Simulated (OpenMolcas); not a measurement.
# Mn²⁺ among point charges: CASSCF and CASPT2 levels and susceptibility, part 2 of 2

How does a field of 8 point charges split the states of Mn²⁺, and what χT follows?

OpenMolcas 26.06; ANO-RCC-VDZP, DKH2, active space 5 electrons in 5 orbitals (3d), orbitals: per spin and parity. Surroundings: 8 point charges of -1.6 e arranged as a cube (Oh), 1.99 Å from the ion. The steps go on from the part before.

## Step 7: CASPT2: IPEA 0.25, imaginary shift 0.1 (closed shells correlated: 3s 3p)

File a.inp:

```
>>> COPY JOB001 $Project.JobIph
&CASPT2
Multistate=1 1
Frozen=2 3
IPEA=0.25
Imaginary=0.1
MaxIter=60
WThr=0.0 0.3 0.05
PrWF=0.5
NoMix
>>> COPY JOB002 $Project.JobIph
&CASPT2
Multistate=24 1 2 3 4 5 6 7 8 9 10 11 12 13 14 15 16 17 18 19 20 21 22
23 24
NoMult
Frozen=2 3
IPEA=0.25
Imaginary=0.1
MaxIter=60
WThr=0.0 0.3 0.05
PrWF=0.5
NoMix
>>> COPY JOB003 $Project.JobIph
&CASPT2
Multistate=75 1 2 3 4 5 6 7 8 9 10 11 12 13 14 15 16 17 18 19 20 21 22
23 24 25 26 27 28 29 30 31 32 33 34 35 36 37 38 39 40 41 42 43 44 45 46
47 48 49 50 51 52 53 54 55 56 57 58 59 60 61 62 63 64 65 66 67 68 69 70
71 72 73 74 75
NoMult
Frozen=2 3
IPEA=0.25
Imaginary=0.1
MaxIter=60
WThr=0.0 0.3 0.05
PrWF=0.5
NoMix
```

What it wrote:

```text
Orbital specifications:
      -----------------------

      Symmetry species                           1   2
                                                ag  au
      Frozen orbitals                            2   3
      Inactive orbitals                          1   3
      Active orbitals                            5   0
      Secondary orbitals                         7  13
      Deleted orbitals                           0   0
      Number of basis functions                 15  19
Type of calculation                        SS-CASPT2
      Fock operator                              state-specific
      IPEA shift                                 0.25
      Real shift                                 0.00
      Imaginary shift                            0.10
      The input orbitals will be transformed to quasi-canonical
Reference energy:       -1163.4172442915
      E2 (Non-variational):      -0.3100824550
      Shift correction:          -0.0001433183
      E2 (Variational):          -0.3102257733
      Total energy:           -1163.7274700648
      Residual norm:              0.0000002315
      Reference weight:           0.94567
      Contributions to the CASPT2 correlation energy
      Active & Virtual Only:         -0.0692205626
      One Inactive Excited:          -0.1520819431
      Two Inactive Excited:          -0.0887799492
::    CASPT2 Root  1     Total energy:  -1163.72747006
Orbital specifications:
      -----------------------

      Symmetry species                           1   2
                                                ag  au
      Frozen orbitals                            2   3
      Inactive orbitals                          1   3
      Active orbitals                            5   0
      Secondary orbitals                         7  13
      Deleted orbitals                           0   0
      Number of basis functions                 15  19
Type of calculation                        SS-CASPT2
      Fock operator                              state-specific
      IPEA shift                                 0.25
      Real shift                                 0.00
      Imaginary shift                            0.10
      The input orbitals will be transformed to quasi-canonical
Reference energy:       -1163.2859515587
      E2 (Non-variational):      -0.3266583335
      Shift correction:          -0.0001666043
      E2 (Variational):          -0.3268249379
      Total energy:           -1163.6127764965
      Residual norm:              0.0000001619
      Reference weight:           0.94130
      Contributions to the CASPT2 correlation energy
      Active & Virtual Only:         -0.0784556944
      One Inactive Excited:          -0.1559000293
      Two Inactive Excited:          -0.0923026098
Reference energy:       -1163.2859515587
      E2 (Non-variational):      -0.3263524669
      Shift correction:          -0.0001662331
      E2 (Variational):          -0.3265187000
      Total energy:           -1163.6124702586
      Residual norm:              0.0000009730
      Reference weight:           0.94146
      Contributions to the CASPT2 correlation energy
      Active & Virtual Only:         -0.0782853309
      One Inactive Excited:          -0.1558148433
      Two Inactive Excited:          -0.0922522927
::    CASPT2 Root  1     Total energy:  -1163.61277650
::    CASPT2 Root  2     Total energy:  -1163.61247026
::    CASPT2 Root  3     Total energy:  -1163.61361928
::    CASPT2 Root  4     Total energy:  -1163.60075457
::    CASPT2 Root  5     Total energy:  -1163.60073341
::    CASPT2 Root  6     Total energy:  -1163.60073348
::    CASPT2 Root  7     Total energy:  -1163.59808265
::    CASPT2 Root  8     Total energy:  -1163.59826853
::    CASPT2 Root  9     Total energy:  -1163.59839148
::    CASPT2 Root 10     Total energy:  -1163.57544542
::    CASPT2 Root 11     Total energy:  -1163.57554821
::    CASPT2 Root 12     Total energy:  -1163.57546521
::    CASPT2 Root 13     Total energy:  -1163.56483080
::    CASPT2 Root 14     Total energy:  -1163.56446376
::    CASPT2 Root 15     Total energy:  -1163.56396918
::    CASPT2 Root 16     Total energy:  -1163.57291355
::    CASPT2 Root 17     Total energy:  -1163.57284533
::    CASPT2 Root 18     Total energy:  -1163.52337821
::    CASPT2 Root 19     Total energy:  -1163.51120932
::    CASPT2 Root 20     Total energy:  -1163.51078394
::    CASPT2 Root 21     Total energy:  -1163.51142282
::    CASPT2 Root 22     Total energy:  -1163.50486832
::    CASPT2 Root 23     Total energy:  -1163.50424833
::    CASPT2 Root 24     Total energy:  -1163.50479351
Orbital specifications:
      -----------------------

      Symmetry species                           1   2
                                                ag  au
      Frozen orbitals                            2   3
      Inactive orbitals                          1   3
      Active orbitals                            5   0
      Secondary orbitals                         7  13
      Deleted orbitals                           0   0
      Number of basis functions                 15  19
Type of calculation                        SS-CASPT2
      Fock operator                              state-specific
      IPEA shift                                 0.25
      Real shift                                 0.00
      Imaginary shift                            0.10
      The input orbitals will be transformed to quasi-canonical
Reference energy:       -1163.2300793427
      E2 (Non-variational):      -0.3273907038
      Shift correction:          -0.0001631793
      E2 (Variational):          -0.3275538831
      Total energy:           -1163.5576332258
      Residual norm:              0.0000004065
      Reference weight:           0.94200
      Contributions to the CASPT2 correlation energy
      Active & Virtual Only:         -0.0780862060
      One Inactive Excited:          -0.1606608522
      Two Inactive Excited:          -0.0886436457
Reference energy:       -1163.2300793427
      E2 (Non-variational):      -0.3276235796
      Shift correction:          -0.0001644277
      E2 (Variational):          -0.3277880073
      Total energy:           -1163.5578673499
      Residual norm:              0.0000004298
      Reference weight:           0.94185
      Contributions to the CASPT2 correlation energy
      Active & Virtual Only:         -0.0782222867
      One Inactive Excited:          -0.1607208849
      Two Inactive Excited:          -0.0886804080
::    CASPT2 Root  1     Total energy:  -1163.55763323
::    CASPT2 Root  2     Total energy:  -1163.55786735
::    CASPT2 Root  3     Total energy:  -1163.55818891
::    CASPT2 Root  4     Total energy:  -1163.54865635
::    CASPT2 Root  5     Total energy:  -1163.54972557
::    CASPT2 Root  6     Total energy:  -1163.54975027
::    CASPT2 Root  7     Total energy:  -1163.55038325
::    CASPT2 Root  8     Total energy:  -1163.54460813
::    CASPT2 Root  9     Total energy:  -1163.54454004
::    CASPT2 Root 10     Total energy:  -1163.54487806
::    CASPT2 Root 11     Total energy:  -1163.54053569
::    CASPT2 Root 12     Total energy:  -1163.54057686
::    CASPT2 Root 13     Total energy:  -1163.53908417
::    CASPT2 Root 14     Total energy:  -1163.53734661
::    CASPT2 Root 15     Total energy:  -1163.53725256
::    CASPT2 Root 16     Total energy:  -1163.53725251
::    CASPT2 Root 17     Total energy:  -1163.53206225
::    CASPT2 Root 18     Total energy:  -1163.53217312
::    CASPT2 Root 19     Total energy:  -1163.52396632
::    CASPT2 Root 20     Total energy:  -1163.52396863
::    CASPT2 Root 21     Total energy:  -1163.52399724
::    CASPT2 Root 22     Total energy:  -1163.51424802
::    CASPT2 Root 23     Total energy:  -1163.51394187
::    CASPT2 Root 24     Total energy:  -1163.51409638
::    CASPT2 Root 25     Total energy:  -1163.50905954
::    CASPT2 Root 26     Total energy:  -1163.50538641
::    CASPT2 Root 27     Total energy:  -1163.50544408
::    CASPT2 Root 28     Total energy:  -1163.50545737
::    CASPT2 Root 29     Total energy:  -1163.50191591
::    CASPT2 Root 30     Total energy:  -1163.50178264
```

Time for this run: 6.9 s (1 thread of Intel Xeon Platinum 8375C at 2.90GHz (Ice Lake), shared host).

SS-CASPT2: lowest energy less the reference's lowest, -0.3102 hartree; reference weights 0.929 to 0.946.

States without spin-orbit coupling:

| state | degeneracy | E (cm-1) | free-ion L (%) |
| --- | --- | --- | --- |
| 6A1 | 1 | 0 | S (100) |
| 4T1 | 3 | 25133 | G (74) |
| 4T2 | 3 | 27814 | G (96) |
| 4E | 2 | 28343 | G (99) |
| 4A1 | 1 | 28397 | G (100) |
| 4T2 | 3 | 33357 | D (93) |
| 4E | 2 | 33929 | D (99) |
| 4T1 | 3 | 35785 | P (75) |
| 2T2 | 3 | 37217 | I (64) |
| 2A2 | 1 | 38866 | I (81) |
| 2T1 | 3 | 39087 | I (84) |
| 2T2 | 3 | 40119 | I (86) |
| 2E | 2 | 41023 | I (95) |
| 2A1 | 1 | 41346 | I (100) |
| 2T2 | 3 | 41741 | D (51) |
| 2E | 2 | 42875 | D (78) |
| 2T1 | 3 | 44661 | F (76) |
| 4A2 | 1 | 44793 | F (100) |
| 2T2 | 3 | 46830 | F (33) |
| 4T1 | 3 | 47479 | F (99) |
| 2A2 | 1 | 47936 | F (82) |
| 2T1 | 3 | 48732 | H (82) |
| 4T2 | 3 | 48906 | F (92) |
| 2E | 2 | 49518 | G (53) |

With spin-orbit coupling:

```json
{"E (cm-1)": "0", "Degeneracy": "6", "Label": "", "2S+1": "6", "g": ""}
{"E (cm-1)": "25090", "Degeneracy": "2", "Label": "Γ6", "2S+1": "4", "g": "2.91 2.91 2.91"}
{"E (cm-1)": "25110", "Degeneracy": "4", "Label": "Γ8", "2S+1": "4", "g": ""}
{"E (cm-1)": "25150", "Degeneracy": "2", "Label": "Γ7", "2S+1": "4", "g": "2.43 2.43 2.43"}
{"E (cm-1)": "25150", "Degeneracy": "4", "Label": "Γ8", "2S+1": "4", "g": ""}
{"E (cm-1)": "27770", "Degeneracy": "2", "Label": "Γ6", "2S+1": "4", "g": "3.31 3.31 3.31"}
{"E (cm-1)": "27780", "Degeneracy": "4", "Label": "Γ8", "2S+1": "4", "g": ""}
{"E (cm-1)": "27840", "Degeneracy": "4", "Label": "Γ8", "2S+1": "4", "g": ""}
{"E (cm-1)": "27870", "Degeneracy": "2", "Label": "Γ7", "2S+1": "4", "g": "1.60 1.60 1.60"}
{"E (cm-1)": "28340", "Degeneracy": "2", "Label": "Γ7", "2S+1": "4", "g": "1.86 1.86 1.86"}
{"E (cm-1)": "28340", "Degeneracy": "4", "Label": "Γ8", "2S+1": "4", "g": ""}
{"E (cm-1)": "28350", "Degeneracy": "2", "Label": "Γ6", "2S+1": "4", "g": "2.27 2.27 2.27"}
{"E (cm-1)": "28400", "Degeneracy": "4", "Label": "Γ8", "2S+1": "4", "g": ""}
{"E (cm-1)": "33140", "Degeneracy": "2", "Label": "Γ7", "2S+1": "4", "g": "3.66 3.66 3.66"}
{"E (cm-1)": "33240", "Degeneracy": "4", "Label": "Γ8", "2S+1": "4", "g": ""}
{"E (cm-1)": "33410", "Degeneracy": "4", "Label": "Γ8", "2S+1": "4", "g": ""}
{"E (cm-1)": "33460", "Degeneracy": "2", "Label": "Γ6", "2S+1": "4", "g": "1.02 1.02 1.02"}
{"E (cm-1)": "33850", "Degeneracy": "2", "Label": "Γ7", "2S+1": "4", "g": "1.74 1.74 1.74"}
{"E (cm-1)": "33900", "Degeneracy": "4", "Label": "Γ8", "2S+1": "4", "g": ""}
{"E (cm-1)": "33940", "Degeneracy": "2", "Label": "Γ6", "2S+1": "4", "g": "2.41 2.41 2.41"}
{"E (cm-1)": "35800", "Degeneracy": "2", "Label": "Γ6", "2S+1": "4", "g": "2.75 2.75 2.75"}
{"E (cm-1)": "35830", "Degeneracy": "4", "Label": "Γ8", "2S+1": "4", "g": ""}
{"E (cm-1)": "35840", "Degeneracy": "4", "Label": "Γ8", "2S+1": "4", "g": ""}
{"E (cm-1)": "35860", "Degeneracy": "2", "Label": "Γ7", "2S+1": "4", "g": "2.59 2.59 2.59"}
```

Powder χT (cm³ K/mol): 4.39 at 2 K, 4.39 at 5 K, 4.39 at 10 K, 4.39 at 20 K, 4.39 at 50 K, 4.39 at 100 K, 4.39 at 150 K, 4.39 at 200 K, 4.39 at 250 K, 4.39 at 300 K.

A ligand-field fit to the states below 45000 cm-1 gives 10Dq = -4429 cm-1, B = 800 cm-1 and C = 3767 cm-1 (C/B = 4.71), with a deviation of 827 cm-1.

## Step 8: The methods side by side

A. CASSCF
B. SS-CASPT2, IPEA 0.25, imaginary shift 0.1 (closed shells correlated: 3s 3p)

| method | ground state | first gap with spin-orbit (cm-1) | χT at 300 K |
| --- | --- | --- | --- |
| A | 6A1 | 28770.6 | 4.39 |
| B | 6A1 | 25088.4 | 4.39 |

## Step 9: Summary of results

What follows sums up all 2 parts.

```
                 quantity                                                                        value
                   method  SS-CASPT2, IPEA 0.25, imaginary shift 0.1 (closed shells correlated: 3s 3p)
   spin-free ground state                                              6A1, 1-fold in its orbital part
             lowest level                                                                       6-fold
               next level                                                                 25088.4 cm⁻¹
              χT at 300 K                                                               4.39 cm³ K/mol
effective moment at 300 K                                                                      5.92 μB
```

Cost by method:

| method | time of its own steps | time with the reference |
| --- | --- | --- |
| A. CASSCF | 28 s | 28 s |
| B. SS-CASPT2, IPEA 0.25, imaginary shift 0.1, +3s 3p | 6.9 s | 35 s |

Times are of one thread on a shared host.

The spin-free ground state (6A1) comes to 100 % from free-ion S terms and keeps the highest spin of the shell. χT at 300 K is 4.39, against 4.39 cm³ K/mol for the spin alone, as a half-filled shell (L = 0) has no orbital moment. An active space of the d shell alone favours high spin; real ions in strong fields can be low spin. A ligand-field fit to the states below 45000 cm-1 gives 10Dq = -4429 cm-1, B = 800 cm-1 and C = 3767 cm-1 (C/B = 4.71), with a deviation of 827 cm-1. CASPT2 does not keep the components of a term degenerate, and the means are used. The field of point charges can differ much from that of real complexes. With metal d orbitals alone active, the gaps between spin states are rough; where two lie within a few thousand cm-1, their order is open. Point charges carry no covalency, so the field is a model and not that of real ligands.
